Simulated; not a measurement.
# PdPt: what changed settings do

The task: vary one input for PdPt at random, run each variation, and where one fails, undo its changes one group at a time.

Program: an electronic-structure code. Level of theory: DFT PBE, scalar-relativistic, plane waves, PAW for the reference; the trials change it, as their inputs show. These are calculated values, not measurements.

7 further runs of the same task are left out: 1 for a known fault of the program, 2 that didn't finish, 4 set aside as unsound or not needed.

**1. The system as given**

Symmetry: R-3m, No. 166, trigonal system. Conventional cell: a = 2.767 Å, b = 2.767 Å, c = 13.681 Å, α = 90.00°, β = 90.00°, γ = 120.00°. Pd (site symmetry -3m) has 6 Pd at 2.77 Å and 6 Pt at 2.78 Å as nearest neighbours. Around Pt (site symmetry -3m) lie 6 Pt at 2.77 Å and 6 Pd at 2.78 Å.

Coordinates:

```
Pd Pt
1.0
     1.38340    0.79871    4.56037
    -1.38340    0.79871    4.56037
     0.00000   -1.59741    4.56037
Pd Pt
1 1
Cartesian
  0.0000 0.0000 0.0000
  0.0000 0.0000 6.8406
```

The structure comes from the Materials Project (structure only); it is used as listed.

**2. The reference input**

The input, input.yaml:

```yaml
crystal:
  lattice:
    - [1.3834012978, 0.7987071117, 4.5603668681]
    - [-1.3834012978, 0.7987071117, 4.5603668681]
    - [0.0, -1.5974142233, 4.5603668681]
  atoms:
    - { symbol: Pd, position: [0.0, 0.0, 0.0] }
    - { symbol: Pt, position: [0.5, 0.5, 0.5] }
basis:
  ecutwfc: 420
kpoints:
  mp_grid: { grid: [6, 6, 6] }
hamiltonian:
  xc: pbe
scf:
  occupations: { method: gaussian, width: 0.1 }
output:
  forces: true
  stress: true
  eigenvalues: true
```

It was run beforehand and gave: -9748.0041 eV/atom at zero smearing, pressure 3.74 GPa, largest force 0.000 eV/Å, no gap on the mesh, in 7 SCF cycles and 2.8 s.

These settings were drawn at random to show what each does; none of the numbers is a converged property of the crystal. Energies are extrapolated to zero smearing. Many trials also carry a cap on SCF cycles, which stays when other changes are undone.

**3. Trial 1**

The input, input.yaml:

```yaml
crystal:
  lattice:
    - [1.3834012978, 0.7987071117, 4.5603668681]
    - [-1.3834012978, 0.7987071117, 4.5603668681]
    - [0.0, -1.5974142233, 4.5603668681]
  atoms:
    - { symbol: Pd, position: [0.662, 0.084, 0.762] }
    - { symbol: Pt, position: [1.162, 0.584, 1.262] }
basis:
  ecutwfc: 420
kpoints:
  mp_grid: { grid: [6, 6, 6] }
hamiltonian:
  xc: pbe
scf:
  occupations: { method: fermi_dirac, width: 0.016 }
  mixing: { beta: 0.18, preconditioner: kerker_dos, globalisation: backtrack }
  initial_density: { chi_scale: 0, normalization: atom }
  max_iter: 97
output:
  forces: true
  stress: true
  eigenvalues: true
```

Run with:

```console
$ dft run input.yaml --threads 1 --pin off --max-ram 1331MiB --backend cpu --events-out ev --progress --plain --runs-dir out
```

The log of the run, shortened:

```text
Warning: RAYON_NUM_THREADS=1 ignored (pool sized by the plan → 1); use --threads N
[...]
Pseudopotentials: kind: paw
Pseudopotential: Pd, paw, valence charge 18, recommended cutoff 420 eV (normal), Pd.paw
Pseudopotential: Pt, paw, valence charge 18, recommended cutoff 420 eV (normal), Pt.paw
Functional definition: PBE
[...]
Crystal: 2 atoms, lattice volume = 30.233 Å³
Basis set: ecut = 420 eV, 591 PW (Γ), FFT grids on a1−a3, a2−a3, a3, exchange–correlation on 40×40×72 points (8 copies of the dense FFT grid, shifted against one another)
Bands: 22, of which v1, the nominal top of the filled ones, is band 18 counted from 1 (17 counted from 0)
Symmetry: 12 space group operations
Space group: R-3m (ITA 166), of the structure as read, at distance tolerance 3.1e-5 Å
k-points: 32 of 216
[...]
SCF iter   1: F=—  HF=-19498.252575 eV  |F-HF|=—  |Δ(HF+E_count)|=         —  Δρ=1.78e-1  dr2=1.50e1  ethr=3.10e-3  ⟨swp⟩=5.2  Hψ=2747  notcnv=0
[...]
step globalisation rejected the trial step at iteration 8: rewound and re-committed at α = 0.500 (was 1.000); the next pass re-solves the rescaled trial
[...]
step globalisation rejected the trial step at iteration 8: rewound and re-committed at α = 0.250 (was 0.500); the next pass re-solves the rescaled trial
[...]
step globalisation rejected the trial step at iteration 9: rewound and re-committed at α = 0.125 (was 0.250); the next pass re-solves the rescaled trial
[...]
step globalisation rejected the trial step at iteration 12: rewound and re-committed at α = 0.500 (was 1.000); the next pass re-solves the rescaled trial
[...]
step globalisation rejected the trial step at iteration 12: rewound and re-committed at α = 0.250 (was 0.500); the next pass re-solves the rescaled trial
[...]
step globalisation rejected the trial step at iteration 17: rewound and re-committed at α = 0.500 (was 1.000); the next pass re-solves the rescaled trial
[...]
step globalisation rejected the trial step at iteration 17: rewound and re-committed at α = 0.250 (was 0.500); the next pass re-solves the rescaled trial
[...]
SCF iter  31: F=-19496.008050 eV  HF=-19496.008050 eV  |F-HF|=2.46e-9  |Δ(HF+E_count)|=   2.54e-7  Δρ=4.05e-6  dr2=1.52e-9  ethr=9.91e-12  ⟨swp⟩=3.8  Hψ=2118  notcnv=0
[...]
SCF converged after 31 iterations
Stability not checked: this state was not tested for a lower state beside it, because the mixer in use, unlike msr1, does not test its closes by its own steps (another_mixer; see scf.mixing.algorithm and scf.lower_state_search)
Free energy (F): -19496.008050 eV
[...]
E sigma→0 (E₀):  -19496.005248 eV
Entropy (-TS):   -0.005604 eV (-2.802 meV/atom)
Fermi energy:    21.142711 eV
[...]
--- Forces (eV/Å), atoms counted from 1 ---
  atom   1  Pd     0.00000000     0.00000000     0.00000000
  atom   2  Pt     0.00000000     0.00000000     0.00000000
[...]
--- Stress (GPa, compression-positive) ---
        4.438122       0.000000       0.000000
        0.000000       4.438122      -0.000000
       -0.000000      -0.000000       2.190513
  P = ⅓ Tr σ = 3.6889 GPa (36.889 kbar)
--- Band table (eV; the first three rows and the last of 32) ---
[... band rows left out ...]
[...]
```

Wall time 8.9 s (1 thread of an x86-64 CPU, shared host); peak memory 0.3 GiB.


**4. Trial 2**

Edit input.yaml of step 2 so:

```diff
@@ -15,3 +15,4 @@
 scf:
-  occupations: { method: gaussian, width: 0.1 }
+  occupations: { method: fixed }
+  max_iter: 96
 output:
```

Run with:

```console
$ dft run input.yaml --threads 1 --pin off --max-ram 1331MiB --backend cpu --events-out ev --progress --plain --runs-dir out
```

The log of the run, shortened:

```text
Warning: RAYON_NUM_THREADS=1 ignored (pool sized by the plan → 1); use --threads N
[...]
Pseudopotentials: kind: paw
Pseudopotential: Pd, paw, valence charge 18, recommended cutoff 420 eV (normal), Pd.paw
Pseudopotential: Pt, paw, valence charge 18, recommended cutoff 420 eV (normal), Pt.paw
Functional definition: PBE
[...]
Crystal: 2 atoms, lattice volume = 30.233 Å³
Basis set: ecut = 420 eV, 591 PW (Γ), FFT grids on a1−a3, a2−a3, a3, exchange–correlation on 40×40×72 points (8 copies of the dense FFT grid, shifted against one another)
Bands: 22, of which v1, the nominal top of the filled ones, is band 18 counted from 1 (17 counted from 0)
Symmetry: 12 space group operations
Space group: R-3m (ITA 166), of the structure as read, at distance tolerance 3.1e-5 Å
k-points: 32 of 216
[...]
SCF iter   1: F=—  HF=-19495.457285 eV  |F-HF|=—  |Δ(HF+E_count)|=         —  Δρ=2.81e-2  dr2=5.03e-2  ethr=1.77e-3  ⟨swp⟩=4.4  Hψ=2642  notcnv=0  defer=58
[...]
SCF iter  15: F=-19495.444307 eV  HF=-19495.444307 eV  |F-HF|=2.43e-8  |Δ(HF+E_count)|=   4.67e-8  Δρ=9.21e-6  dr2=2.73e-8  ethr=2.78e-10  ⟨swp⟩=3.9  Hψ=2724  notcnv=0
WARN: a fill by count may have filled part of one level: at k-index 0 the highest filled band, 21.187769 eV, and the lowest empty band, 21.187769 eV, stand 3.197e-14 eV apart, within the solve's uncertainty, 3.162e-4 eV. If they are one level, whatever splits it, however little, can move [...]
SCF converged after 15 iterations
Free energy (F): -19495.444307 eV
[...]
E sigma→0 (E₀):  -19495.444307 eV
Fermi energy:    21.689568 eV
[...]
--- Forces (eV/Å), atoms counted from 1 ---
  atom   1  Pd     0.00000000     0.00000000    -0.00000000
  atom   2  Pt     0.00000000    -0.00000000     0.00000000
[...]
--- Stress (GPa, compression-positive) ---
       10.948847       0.000000       0.000000
        0.000000      10.948847      -0.000000
        0.000000      -0.000000       3.302798
  P = ⅓ Tr σ = 8.4002 GPa (84.002 kbar)
--- Band table (eV; the first three rows and the last of 32) ---
  k-point 0: bands = ["-77.1055", "-62.9448", "-31.3446", "-31.1381", "-31.1381", "-28.7690", "-28.4664", "-28.4664", "12.3596", "15.2178", "17.7512", "17.7512", "17.9831", "18.2558", "18.2558", "19.8246", "19.8246", "21.1878", "21.1878", "21.4108", "27.6672", "36.3094"]
[...]
```

Wall time 4 s (1 thread of an x86-64 CPU, shared host); peak memory 0.31 GiB.

The run converges in 15 SCF iterations on 32 irreducible k-points: energy 282 meV per atom above the reference, pressure 8.40 GPa, no gap on the mesh. It warns that bands overlap at the filling.

**5. Trial 3**

The input, input.yaml:

```yaml
crystal:
  lattice:
    - [1.3834012978, 0.7987071117, 4.5603668681]
    - [-1.3834012978, 0.7987071117, 4.5603668681]
    - [0.0, -1.5974142233, 4.5603668681]
  atoms:
    - { symbol: Pd, position: [0.0, 0.0, 0.0] }
    - { symbol: Pt, position: [0.5, 0.5, 0.5] }
  symmetry: { detect: true }
total_charge: -2
basis:
  ecutwfc: "10 Ha"
kpoints:
  mp_grid: { grid: [3, 3, 3], shift: [0.5, 0.5, 0] }
hamiltonian:
  xc: mbj
scf:
  occupations: { method: explicit }
  max_iter: 79
output:
  forces: true
  stress: true
  eigenvalues: true
magnetization:
  spin_polarized: true
```

Run with:

```console
$ dft run input.yaml --threads 1 --pin off --max-ram 1331MiB --backend cpu --events-out ev --progress --plain --runs-dir out
```

The log of the run:

```text
Error: YAML parse error: error: line 16 column 7: hamiltonian.xc: unknown variant `mbj`, expected one of `lda`, `lda-pw`, `pw92`, `pbe`, `pbesol`, `rpbe`, `revpbe`, `blyp`, `pbe0`, `revpbe0`, `b3lyp`, `b3lyp5`, `hse06`, `wpbeh`, `hiss`, `lc_wpbe`, `cam_b3lyp`, `hf`, `r2scan`, `r2scanh`, `r2scan0`, `r2scan50`
  --> <input>:16:7
   |
14 |   mp_grid: { grid: [3, 3, 3], shift: [0.5, 0.5, 0] }
15 | hamiltonian:
16 |   xc: mbj
   |       ^ hamiltonian.xc: unknown variant `mbj`, expected one of `lda`, `lda-pw`, `pw92`, `pbe`, `pbesol`, `rpbe`, `revpbe`, `blyp`, `pbe0`, `revpbe0`, `b3lyp`, `b3lyp5`, `hse06`, `wpbeh`, `hiss`, `lc_wpbe`, `cam_b3lyp`, `hf`, `r2scan`, `r2scanh`, `r2scan0`, `r2scan50`
17 | scf:
18 |   occupations: { method: explicit }
   |
```

Wall time 0.02 s (1 thread, shared host); peak memory 0.05 GiB.

The program refuses the input.

**6. Trial 3, with the functional set back**

Edit input.yaml of step 5 so:

```diff
@@ -15,3 +15,3 @@
 hamiltonian:
-  xc: mbj
+  xc: pbe
 scf:
```

Run with:

```console
$ dft run input.yaml --threads 1 --pin off --max-ram 1331MiB --backend cpu --events-out ev --progress --plain --runs-dir out
```

The log of the run:

```text
Error: invalid value for `scf.occupations.values`: required for method: explicit
```

Run time: 0.02 s. Hardware: 1 thread, shared host; peak memory 0.05 GiB.

The program refuses the input.

(Part 1 of 2 ends here.)
